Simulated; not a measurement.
**CHGeP (quintet): one geometry, many settings**

What do other methods and options give for CHGeP (quintet) at this geometry, and how long do they take?

The runs use an electronic-structure code, Gaussian basis; the settings change from run to run.

28 further runs of the same task are left out: 4 for a mislabelled method, 8 that didn't finish, 16 set aside as unsound or not needed.

**1. The system**

The geometry is a PBE0/def2-TZVP stationary point (not a proven minimum) of the parent state, kept for this charge and spin. No spin-orbit coupling is included. The filled d shell of Ge may be among the frozen orbitals whatever the setting's name suggests; the logs give the count.

4 atoms, charge 0, spin multiplicity 5.

Atoms are counted from 1 here; the program's logs count them from 0.

Bond lengths: C1–P2 1.655 Å, P2–Ge3 2.229 Å, Ge3–H4 1.554 Å. Angles: C1–P2–Ge3 111.8°, P2–Ge3–H4 113.9°.

**2. CCSD on UHF/cc-pVDZ**

in.yaml reads:

```yaml
crystal:
  periodic: [false, false, false]
  atoms:
    - {symbol: C, position_ang: [0.000000, -0.784213, 2.275657]}
    - {symbol: P, position_ang: [0.000000, 0.518760, 1.254642]}
    - {symbol: Ge, position_ang: [0.000000, -0.106539, -0.885057]}
    - {symbol: H, position_ang: [0.000000, 1.081369, -1.887679]}
basis:
  gaussian: {orbitals: cc-pVDZ}
magnetization: {spin_polarized: true, initial_magnetization: 4}
correlation: {method: ccsd, electrons: outside_noble_gas}
```

On the command line:

```console
> dft run in.yaml --threads 1 --pin off --events-out ev --progress --plain --max-ram 2393MiB
```

The log of the run, shortened:

```text
Functional definition: HF
  name "HF"
  cite "Fock, Z. Phys. 61, 126 (1930) doi:10.1007/BF01340294"
  parent pbe
[...]
697 factors; integrals over basis functions are off by at most 1.2e-3 eV
[...]
mean field -66786.04585619 eV, -2454.3419160073 hartree, gradient 2.8e-6 eV, S^2 6.425004; 6 other end points of the search recorded, 0 dependent functions left out
determinant -66786.04585619 eV, -2454.3419160073 hartree, with singles and doubles -66793.46839940 eV, -2454.6146894389 hartree
determinant -66784.38304916 eV, -2454.2808089758 hartree, with singles and doubles -66792.07619210 eV, -2454.5635267644 hartree
20 core orbitals not correlated: weight in the atoms' cores, before any rotation towards them, 0.999 or more for the frozen orbitals, at most 0.000 for the correlated occupied ones
reference -66786.04585619 eV, -2454.3419160073 hartree; 9, 5 occupied and 35, 39 virtual orbitals, 697 factors
second order -6.03737867 eV of doubles, -0.00000000 eV of singles
cycle   1  -7.42491724 eV  change   -2.4e-3 eV  update   4.5e-3
[...]
cycle  12  -7.43649044 eV  change    8.1e-6 eV  update   2.6e-6
Total energy: -66793.48234663 eV, -2454.6152019904 hartree
```

It took 19 s on 1 thread of Arm Neoverse V2, shared host.

From the report: ⟨S²⟩ of the determinant 6.425 (pure quintet: 6.00); correlation -7.4365 eV; T1 0.052; largest double amplitude 0.10.

**3. CCSD on UHF/STO-3G**

Edit in.yaml of step 2 so:

```diff
@@ -8,3 +8,3 @@
 basis:
-  gaussian: {orbitals: cc-pVDZ}
+  gaussian: {orbitals: STO-3G}
 magnetization: {spin_polarized: true, initial_magnetization: 4}
```

Launched as before.

The log of the run, shortened:

```text
Functional definition: HF
  name "HF"
  cite "Fock, Z. Phys. 61, 126 (1930) doi:10.1007/BF01340294"
  parent pbe
[...]
351 factors; integrals over basis functions are off by at most 2.1e-5 eV
[...]
mean field -66026.90380293 eV, -2426.4439601149 hartree, gradient 1.9e-6 eV, S^2 6.558392; 9 other end points of the search recorded, 0 dependent functions left out
determinant -66026.90380293 eV, -2426.4439601149 hartree, with singles and doubles -66029.47037596 eV, -2426.5382799340 hartree
determinant -66025.00537768 eV, -2426.3741942736 hartree, with singles and doubles -66026.73095016 eV, -2426.4376078927 hartree
determinant -66024.93917986 eV, -2426.3717615488 hartree, with singles and doubles -66028.55421414 eV, -2426.5046116080 hartree
determinant -66024.72108338 eV, -2426.3637466509 hartree, with singles and doubles -66028.55732606 eV, -2426.5047259692 hartree
determinant -66024.64218160 eV, -2426.3608470640 hartree, with singles and doubles -66026.88404645 eV, -2426.4432340774 hartree
determinant -66024.50216892 eV, -2426.3557016929 hartree, with singles and doubles -66027.07746369 eV, -2426.4503420300 hartree
determinant -66023.83632123 eV, -2426.3312322417 hartree, with singles and doubles -66026.10548889 eV, -2426.4146226151 hartree
determinant -66023.80093679 eV, -2426.3299318873 hartree, with singles and doubles -66026.42894620 eV, -2426.4265094520 hartree
20 core orbitals not correlated, not the lowest: weight in the atoms' cores, before any rotation towards them, 0.711 or more for the frozen orbitals, at most 0.260 for the correlated occupied ones
reference -66026.90380293 eV, -2426.4439601149 hartree; 9, 5 occupied and 4, 8 virtual orbitals, 351 factors
second order -1.49899959 eV of doubles, -0.00000000 eV of singles
cycle   1  -2.56846585 eV  change   -1.9e-3 eV  update   6.3e-3
[...]
cycle  13  -2.59949671 eV  change    9.5e-6 eV  update   4.1e-6
Total energy: -66029.50329964 eV, -2426.5394898570 hartree
```

It took 3.3 s on 1 thread of Arm Neoverse V2, shared host.

From the report: ⟨S²⟩ of the determinant 6.558 (pure quintet: 6.00); correlation -2.5995 eV; T1 0.050; largest double amplitude 0.19. The determinant is far from a pure spin state, so its energy mixes those of several spin states (harmless only where they are near-degenerate, as at dissociation).

**4. BCCD(T)/cc-pVDZ**

Edit in.yaml of step 3 so:

```diff
@@ -8,4 +8,7 @@
 basis:
-  gaussian: {orbitals: STO-3G}
+  gaussian: {orbitals: cc-pVDZ, point_charges: [{charge: 0.50, position_ang: [2.939, 0.331, -0.331]}]}
 magnetization: {spin_polarized: true, initial_magnetization: 4}
-correlation: {method: ccsd, electrons: outside_noble_gas}
+hamiltonian: {xc: {name: B3LYP}}
+correlation: {method: bccd_t, electrons: outside_noble_gas}
+scf: {lower_state_search: light}
+output: {forces: true}
```

Same command.

The log of the run, shortened:

```text
Functional definition: B3LYP
  name "B3LYP"
  cite "Stephens, Devlin, Chabalowski & Frisch, J. Phys. Chem. 98, 11623 (1994) doi:10.1021/j100096a001"
  cite "Becke, Phys. Rev. A 38, 3098 (1988) doi:10.1103/PhysRevA.38.3098"
  cite "Lee, Yang & Parr, Phys. Rev. B 37, 785 (1988) doi:10.1103/PhysRevB.37.785"
  cite "Vosko, Wilk & Nusair, Can. J. Phys. 58, 1200 (1980) doi:10.1139/p80-159"
[...]
697 factors; integrals over basis functions are off by at most 1.2e-3 eV
[...]
mean field -66854.02445716 eV, -2456.8400835153 hartree, gradient 8.0e-6 eV, S^2 6.064061; 0 other end points of the search recorded, 0 dependent functions left out
20 core orbitals not correlated: weight in the atoms' cores, before any rotation towards them, 0.999 or more for the frozen orbitals, at most 0.000 for the correlated occupied ones
reference -66784.87938119 eV, -2454.2990488415 hartree; 9, 5 occupied and 35, 39 virtual orbitals, 697 factors
second order -7.47085082 eV of doubles, -0.48534990 eV of singles
cycle   1  -8.07149686 eV  change   -1.1e-1 eV  update   1.0e-1
[...]
cycle  21  -8.44877151 eV  change   -1.5e-7 eV  update   4.9e-7
perturbative correction -0.40399503 eV, -0.0148465436 hartree
[...]
Total energy: -66793.73214772 eV, -2454.6243820111 hartree
Atom 0 at     0.000000    -0.784213     2.275657 Å, force     0.049106    -1.767365     0.626021 eV/Å
Atom 1 at     0.000000     0.518760     1.254642 Å, force    -0.019923     2.479617     0.136500 eV/Å
Atom 2 at     0.000000    -0.106539    -0.885057 Å, force     0.108883    -0.729469    -0.757564 eV/Å
Atom 3 at     0.000000     1.081369    -1.887679 Å, force    -0.005211     0.054664    -0.019996 eV/Å
Dipole moment:    -0.233010     0.001261    -0.095037 e Å
```

Wall time 17 s (1 thread of Arm Neoverse V2, shared host); peak memory 0.3 GiB.

From the report: ⟨S²⟩ of the determinant 6.064 (pure quintet: 6.00); correlation -8.8528 eV; largest double amplitude 0.10.

**5. CCSD(T) on ROHF/cc-pVDZ**

in.yaml reads:

```yaml
crystal:
  periodic: [false, false, false]
  atoms:
    - {symbol: C, position_ang: [0.000000, -0.784213, 2.275657]}
    - {symbol: P, position_ang: [0.000000, 0.518760, 1.254642]}
    - {symbol: Ge, position_ang: [0.000000, -0.106539, -0.885057]}
    - {symbol: H, position_ang: [0.000000, 1.081369, -1.887679]}
basis:
  gaussian: {orbitals: cc-pVDZ}
magnetization: {spin_polarized: false, initial_magnetization: 4}
hamiltonian: {pseudopotentials: {relativity: none}}
correlation: {method: ccsd_t, electrons: valence}
scf: {omitted_lower_state_checks: [cluster_reference]}
output: {forces: true}
```

Same command.

The log of the run, shortened:

```text
Functional definition: HF
  name "HF"
  cite "Fock, Z. Phys. 61, 126 (1930) doi:10.1007/BF01340294"
  parent pbe
[...]
697 factors; integrals over basis functions are off by at most 1.2e-3 eV
[...]
mean field -66785.01633856 eV, -2454.3040819321 hartree, gradient 1.8e-6 eV, S^2 6.000000; 11 other end points of the search recorded, 0 dependent functions left out
15 core orbitals not correlated: weight in the atoms' cores, before any rotation towards them, 1.000 or more for the frozen orbitals, at most 0.000 for the correlated occupied ones
reference -66785.01633856 eV, -2454.3040819321 hartree; 14, 10 occupied and 35, 39 virtual orbitals, 697 factors
second order -7.52992369 eV of doubles, -0.21275730 eV of singles
cycle   1  -8.29182390 eV  change   -5.4e-1 eV  update   1.2e-1
[...]
cycle  20  -8.91364215 eV  change    4.0e-7 eV  update   4.1e-7
perturbative correction -0.43628191 eV, -0.0160330645 hartree
[...]
Total energy: -66794.36626262 eV, -2454.6476853037 hartree
Atom 0 at     0.000000    -0.784213     2.275657 Å, force     0.000000    -1.730731     0.650150 eV/Å
Atom 1 at     0.000000     0.518760     1.254642 Å, force     0.000000     2.336788    -0.029159 eV/Å
Atom 2 at     0.000000    -0.106539    -0.885057 Å, force     0.000000    -0.560767    -0.649537 eV/Å
Atom 3 at     0.000000     1.081369    -1.887679 Å, force    -0.000000    -0.045291     0.028547 eV/Å
Dipole moment:     0.000000     0.038051    -0.210868 e Å
Checks for a lower state left out: cluster_reference
```

It took 29 s on 1 thread of Arm Neoverse V2, shared host; peak memory 0.3 GiB.

From the report: correlation -9.3499 eV; T1 0.044; largest double amplitude 0.09.

**6. BCCD on UHF/6-31G**

in.yaml reads:

```yaml
crystal:
  periodic: [false, false, false]
  atoms:
    - {symbol: C, position_ang: [0.000000, -0.784213, 2.275657]}
    - {symbol: P, position_ang: [0.000000, 0.518760, 1.254642]}
    - {symbol: Ge, position_ang: [0.000000, -0.106539, -0.885057]}
    - {symbol: H, position_ang: [0.000000, 1.081369, -1.887679]}
basis:
  gaussian: {orbitals: 6-31G}
magnetization: {spin_polarized: true, initial_magnetization: 4}
correlation: {method: bccd, electrons: valence}
output: {forces: true}
```

Same command.

The log of the run, shortened:

```text
Functional definition: HF
  name "HF"
  cite "Fock, Z. Phys. 61, 126 (1930) doi:10.1007/BF01340294"
  parent pbe
[...]
549 factors; integrals over basis functions are off by at most 4.5e-4 eV
[...]
mean field -66775.64456280 eV, -2453.9596755252 hartree, gradient 2.1e-6 eV, S^2 6.443977; 4 other end points of the search recorded, 0 dependent functions left out
15 core orbitals not correlated: weight in the atoms' cores, before any rotation towards them, 1.000 or more for the frozen orbitals, at most 0.000 for the correlated occupied ones
reference -66775.64456280 eV, -2453.9596755252 hartree; 14, 10 occupied and 24, 28 virtual orbitals, 549 factors
second order -7.28743390 eV of doubles, -0.00000000 eV of singles
cycle   1  -7.39535401 eV  change   -1.1e-1 eV  update   9.8e-2
[...]
cycle  21  -7.98358602 eV  change    9.8e-7 eV  update   6.7e-7
[...]
Total energy: -66783.62814882 eV, -2454.2530669000 hartree
Atom 0 at     0.000000    -0.784213     2.275657 Å, force     0.000000    -2.901733     1.743209 eV/Å
Atom 1 at     0.000000     0.518760     1.254642 Å, force    -0.000000     3.636202    -0.393831 eV/Å
Atom 2 at     0.000000    -0.106539    -0.885057 Å, force     0.000000    -0.841395    -1.289787 eV/Å
Atom 3 at     0.000000     1.081369    -1.887679 Å, force     0.000000     0.106927    -0.059591 eV/Å
Dipole moment:     0.000000    -0.070788    -0.216423 e Å
```

It took 14 s on 1 thread of Arm Neoverse V2, shared host.

From the report: ⟨S²⟩ of the determinant 6.444 (pure quintet: 6.00); correlation -7.9836 eV; largest double amplitude 0.12.

**7. MP2 on ROHF/cc-pVDZ**

Edit in.yaml of step 6 so:

```diff
@@ -8,5 +8,5 @@
 basis:
-  gaussian: {orbitals: 6-31G}
-magnetization: {spin_polarized: true, initial_magnetization: 4}
-correlation: {method: bccd, electrons: valence}
-output: {forces: true}
+  gaussian: {orbitals: cc-pVDZ}
+magnetization: {spin_polarized: false, initial_magnetization: 4}
+hamiltonian: {pseudopotentials: {relativity: none}}
+correlation: {method: mp2, electrons: outside_noble_gas}
```

The command is unchanged.

The log of the run, shortened:

```text
Functional definition: HF
  name "HF"
  cite "Fock, Z. Phys. 61, 126 (1930) doi:10.1007/BF01340294"
  parent pbe
[...]
697 factors; integrals over basis functions are off by at most 1.2e-3 eV
[...]
mean field -66785.01633856 eV, -2454.3040819321 hartree, gradient 1.8e-6 eV, S^2 6.000000; 11 other end points of the search recorded, 0 dependent functions left out
[...]
20 core orbitals not correlated: weight in the atoms' cores, before any rotation towards them, 0.999 or more for the frozen orbitals, at most 0.000 for the correlated occupied ones
reference -66785.01633856 eV, -2454.3040819321 hartree; 9, 5 occupied and 35, 39 virtual orbitals, 697 factors
second order -7.02237905 eV of doubles, -0.20430747 eV of singles
Total energy: -66792.24302508 eV, -2454.5696577632 hartree
```

Run time: 9 s. Hardware: 1 thread of Arm Neoverse V2, shared host.

**8. BCCD(T)/cc-pVDZ**

Edit in.yaml of step 7 so:

```diff
@@ -9,4 +9,4 @@
   gaussian: {orbitals: cc-pVDZ}
-magnetization: {spin_polarized: false, initial_magnetization: 4}
-hamiltonian: {pseudopotentials: {relativity: none}}
-correlation: {method: mp2, electrons: outside_noble_gas}
+magnetization: {spin_polarized: true, initial_magnetization: 4}
+hamiltonian: {xc: {name: r2SCAN}}
+correlation: {method: bccd_t, electrons: outside_noble_gas}
```

Launched as before.

The log of the run, shortened:

```text
Functional definition: r2SCAN
  name "r2SCAN"
  cite "Furness, Kaplan, Ning, Perdew & Sun, J. Phys. Chem. Lett. 11, 8208 (2020) doi:10.1021/acs.jpclett.0c02405"
  cite "Furness, Kaplan, Ning, Perdew & Sun, J. Phys. Chem. Lett. 11, 9248 (2020) doi:10.1021/acs.jpclett.0c03077"
  parent r2scan
[...]
697 factors; integrals over basis functions are off by at most 1.2e-3 eV
[...]
mean field -66850.99594550 eV, -2456.7287877645 hartree, gradient 2.3e-6 eV, S^2 6.093166; 2 other end points of the search recorded, 0 dependent functions left out
20 core orbitals not correlated: weight in the atoms' cores, before any rotation towards them, 0.999 or more for the frozen orbitals, at most 0.000 for the correlated occupied ones
reference -66784.90655868 eV, -2454.3000475959 hartree; 9, 5 occupied and 35, 39 virtual orbitals, 697 factors
second order -7.33004793 eV of doubles, -0.42694756 eV of singles
cycle   1  -7.90604951 eV  change   -1.4e-1 eV  update   9.7e-2
[...]
cycle  15  -8.28401573 eV  change    7.3e-6 eV  update   1.3e-5
perturbative correction -0.40479989 eV, -0.0148761217 hartree
Total energy: -66793.59537430 eV, -2454.6193556805 hartree
```

Run time: 14 s. Hardware: 1 thread of Arm Neoverse V2, shared host.

From the report: ⟨S²⟩ of the determinant 6.093 (pure quintet: 6.00); correlation -8.6888 eV; largest double amplitude 0.10.

**9. BCCD on UHF/STO-3G**

Edit in.yaml of step 8 so:

```diff
@@ -8,5 +8,6 @@
 basis:
-  gaussian: {orbitals: cc-pVDZ}
+  gaussian: {orbitals: STO-3G}
 magnetization: {spin_polarized: true, initial_magnetization: 4}
-hamiltonian: {xc: {name: r2SCAN}}
-correlation: {method: bccd_t, electrons: outside_noble_gas}
+correlation: {method: bccd, electrons: valence}
+scf: {lower_state_search: off}
+output: {forces: true}
```

The command is unchanged.

The log of the run, shortened:

```text
Functional definition: HF
  name "HF"
  cite "Fock, Z. Phys. 61, 126 (1930) doi:10.1007/BF01340294"
  parent pbe
[...]
351 factors; integrals over basis functions are off by at most 2.1e-5 eV
[...]
mean field -66026.90380293 eV, -2426.4439601149 hartree, gradient 1.9e-6 eV, S^2 6.558392; 0 other end points of the search recorded, 0 dependent functions left out
15 core orbitals not correlated: weight in the atoms' cores, before any rotation towards them, 1.000 or more for the frozen orbitals, at most 0.000 for the correlated occupied ones
reference -66026.90380293 eV, -2426.4439601149 hartree; 14, 10 occupied and 4, 8 virtual orbitals, 351 factors
second order -1.53940079 eV of doubles, -0.00000000 eV of singles
cycle   1  -1.98700101 eV  change   -4.5e-1 eV  update   8.3e-2
[...]
cycle  26  -2.61359636 eV  change   -7.2e-7 eV  update   1.3e-6
[...]
Total energy: -66029.51739929 eV, -2426.5400080097 hartree
Atom 0 at     0.000000    -0.784213     2.275657 Å, force     0.000000    -1.662135     0.301749 eV/Å
Atom 1 at     0.000000     0.518760     1.254642 Å, force    -0.000000     2.189759    -0.713178 eV/Å
Atom 2 at     0.000000    -0.106539    -0.885057 Å, force     0.000000     0.848420    -0.819316 eV/Å
Atom 3 at     0.000000     1.081369    -1.887679 Å, force     0.000000    -1.376045     1.230746 eV/Å
Dipole moment:    -0.000000    -0.117003    -0.059543 e Å
Checks for a lower state left out: starts, cluster_reference, orbital_swaps, neighbouring_geometries, increment
```

It took 1.4 s on 1 thread of Arm Neoverse V2, shared host.

From the report: ⟨S²⟩ of the determinant 6.558 (pure quintet: 6.00); correlation -2.6136 eV; largest double amplitude 0.17. The determinant is far from a pure spin state, so its energy mixes those of several spin states (harmless only where they are near-degenerate, as at dissociation).

**10. BCCD(T) on ROHF/cc-pVDZ**

in.yaml reads:

```yaml
crystal:
  periodic: [false, false, false]
  atoms:
    - {symbol: C, position_ang: [0.000000, -0.784213, 2.275657]}
    - {symbol: P, position_ang: [0.000000, 0.518760, 1.254642]}
    - {symbol: Ge, position_ang: [0.000000, -0.106539, -0.885057]}
    - {symbol: H, position_ang: [0.000000, 1.081369, -1.887679]}
basis:
  gaussian: {orbitals: cc-pVDZ, point_charges: [{charge: -0.50, position_ang: [3.081, 0.560, -0.688]}]}
magnetization: {spin_polarized: false, initial_magnetization: 4}
correlation: {method: bccd_t, electrons: outside_noble_gas}
output: {forces: true}
```

Launched as before.

The log of the run, shortened:

```text
Functional definition: HF
  name "HF"
  cite "Fock, Z. Phys. 61, 126 (1930) doi:10.1007/BF01340294"
  parent pbe
[...]
697 factors; integrals over basis functions are off by at most 1.2e-3 eV
[...]
mean field -66785.12157151 eV, -2454.3079491718 hartree, gradient 2.1e-6 eV, S^2 6.000000; 13 other end points of the search recorded, 0 dependent functions left out
[...]
determinant -66785.12157151 eV, -2454.3079491718 hartree, with singles and doubles -66793.53900834 eV, -2454.6172842697 hartree
determinant -66785.07918494 eV, -2454.3063914939 hartree, with singles and doubles -66793.50459849 eV, -2454.6160197309 hartree
determinant -66785.02784523 eV, -2454.3045047946 hartree, with singles and doubles -66793.53570395 eV, -2454.6171628357 hartree
determinant -66784.43224942 eV, -2454.2826170522 hartree, with singles and doubles -66791.93347735 eV, -2454.5582820942 hartree
[...]
20 core orbitals not correlated: weight in the atoms' cores, before any rotation towards them, 0.999 or more for the frozen orbitals, at most 0.000 for the correlated occupied ones
reference -66785.12157151 eV, -2454.3079491718 hartree; 9, 5 occupied and 35, 39 virtual orbitals, 697 factors
second order -7.02890522 eV of doubles, -0.20339989 eV of singles
cycle   1  -8.41350769 eV  change    7.3e-3 eV  update   2.7e-2
[...]
cycle  22  -8.41964150 eV  change    3.0e-8 eV  update   3.2e-7
perturbative correction -0.40630073 eV, -0.0149312763 hartree
[...]
Total energy: -66793.94751374 eV, -2454.6322965661 hartree
Atom 0 at     0.000000    -0.784213     2.275657 Å, force    -0.054791    -1.744296     0.715371 eV/Å
Atom 1 at     0.000000     0.518760     1.254642 Å, force     0.047537     2.298278    -0.083472 eV/Å
Atom 2 at     0.000000    -0.106539    -0.885057 Å, force     0.142304    -0.551894    -0.562758 eV/Å
Atom 3 at     0.000000     1.081369    -1.887679 Å, force     0.010337     0.003679    -0.033284 eV/Å
Dipole moment:     0.195904     0.077826    -0.366138 e Å
```

It took 36 s on 1 thread of Arm Neoverse V2, shared host; peak memory 0.3 GiB.

From the report: correlation -8.8259 eV; largest double amplitude 0.09.

**11. The runs in one table**


| level | correlated | functions | energy (eV) | from RCCSDT(Q) (meV) | time |
| --- | --- | --- | --- | --- | --- |
| CCSD on UHF/cc-pVDZ | outside noble gas | 64 | -66793.4823 | 452.0 | 19 s |
| CCSD on UHF/STO-3G | outside noble gas | 33 | -66029.5033 |  | 3.3 s |
| BCCD(T)/cc-pVDZ (beside a point charge, on B3LYP orbitals) | outside noble gas | 64 | -66793.7321 |  | 17 s |
| CCSD(T) on ROHF/cc-pVDZ | valence | 64 | -66794.3663 |  | 29 s |
| BCCD on UHF/6-31G | valence | 53 | -66783.6281 |  | 14 s |
| MP2 on ROHF/cc-pVDZ | outside noble gas | 64 | -66792.2430 |  | 9 s |
| BCCD(T)/cc-pVDZ (on r2SCAN orbitals) | outside noble gas | 64 | -66793.5954 | 339.0 | 14 s |
| BCCD on UHF/STO-3G | valence | 33 | -66029.5174 |  | 1.4 s |
| BCCD(T) on ROHF/cc-pVDZ (beside a point charge) | outside noble gas | 64 | -66793.9475 |  | 36 s |

**12. Summary of results**

| quantity | value |
| --- | --- |
| runs | 9 |
| quickest | BCCD on UHF/STO-3G, 1.4 s |
| slowest | BCCD(T) on ROHF/cc-pVDZ (beside a point charge), 36 s |

In words: Total energies in different bases, with other cores or another treatment of relativity can't be set against each other. BCCD(T) on ROHF/cc-pVDZ (beside a point charge) took 25 times as long as BCCD on UHF/STO-3G; the jobs differ in more than the method. Among the correlated runs with a miss given, it spans +339 to +452 meV. Cores frozen from Kohn-Sham orbitals shift the total energy.
